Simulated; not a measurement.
# CdTe: the cost of one run

Method: DFT PBEsol, scalar-relativistic, plane waves, PAW.

## 1. The system as given

Symmetry: P3_121, No. 152, trigonal system. The conventional cell has a = 4.625 Å, b = 4.625 Å, c = 10.500 Å, α = 90.00°, β = 90.00°, γ = 120.00°. Cd (site symmetry 2) is surrounded by 4 Te at 2.89 to 2.91 Å. Te (site symmetry 2) is surrounded by 4 Cd at 2.89 to 2.91 Å.

As a file:

```xyz
6
Lattice="4.6247 0.0000 0.0000 -2.3123 4.0051 0.0000 0.0000 0.0000 10.5000" Properties=species:S:1:pos:R:3 pbc="T T T"
Cd   -1.1414    1.9770    7.0000
Cd    1.1709    2.0281    0.0000
Cd    2.2829    0.0000    3.5000
Te   -1.1495    1.9910    1.7500
Te    1.1628    2.0141    5.2500
Te    2.2990    0.0000    8.7500
```

The structure comes from the Materials Project (structure only).

## 7. Setting up the map

The energy is mapped over two homogeneous strains (x along [1 0 0], y along [1 2 0], z along [0 0 1] of the conventional cell).

- engineering shear strain xy: 7 values from −8.0 to 8.0 %
- strain +e along x and -e along y: 7 values from −11.0 to 11.0 %

Nothing else is relaxed (fractional coordinates fixed). Energies count from the relaxed crystal. Points are written as (first, second).

(The set-up runs are not shown.)

## 8. The run at (−8.0 %, 3.7 %)

The input, input.yaml:

```yaml
crystal:
  lattice:
    - [4.6885789783, -0.180903983, 0.0]
    - [-2.5009569341, 3.863395733, 0.0]
    - [0.0, 0.0, 10.2671964247]
  atoms:
    - { symbol: Cd, position: [0.0, 0.494140096, 0.6666666667] }
    - { symbol: Cd, position: [0.505859904, 0.505859904, 0.0] }
    - { symbol: Cd, position: [0.494140096, 0.0, 0.3333333333] }
    - { symbol: Te, position: [0.0, 0.4971164622, 0.1666666667] }
    - { symbol: Te, position: [0.5028835378, 0.5028835378, 0.5] }
    - { symbol: Te, position: [0.4971164622, 0.0, 0.8333333333] }
basis:
  ecutwfc: 420
kpoints:
  mp_grid: { grid: [9, 9, 4] }
hamiltonian:
  xc: pbesol
  pseudopotentials: { kind: paw, paw: { folder: soft_1 } }
scf:
  occupations: { method: gaussian, width: 0.03 }
output:
  forces: true
  stress: true
  eigenvalues: true
```

Run with:

```sh
> dft run input.yaml --threads 4 --pin off --max-ram 8192MiB --backend cpu --events-out ev --progress --plain --runs-dir out
```

**Question.** How long does this run take on 4 threads of Arm Neoverse V1, shared host, and how much memory does it need?

About 48 s, with a peak of 1.4 GiB.
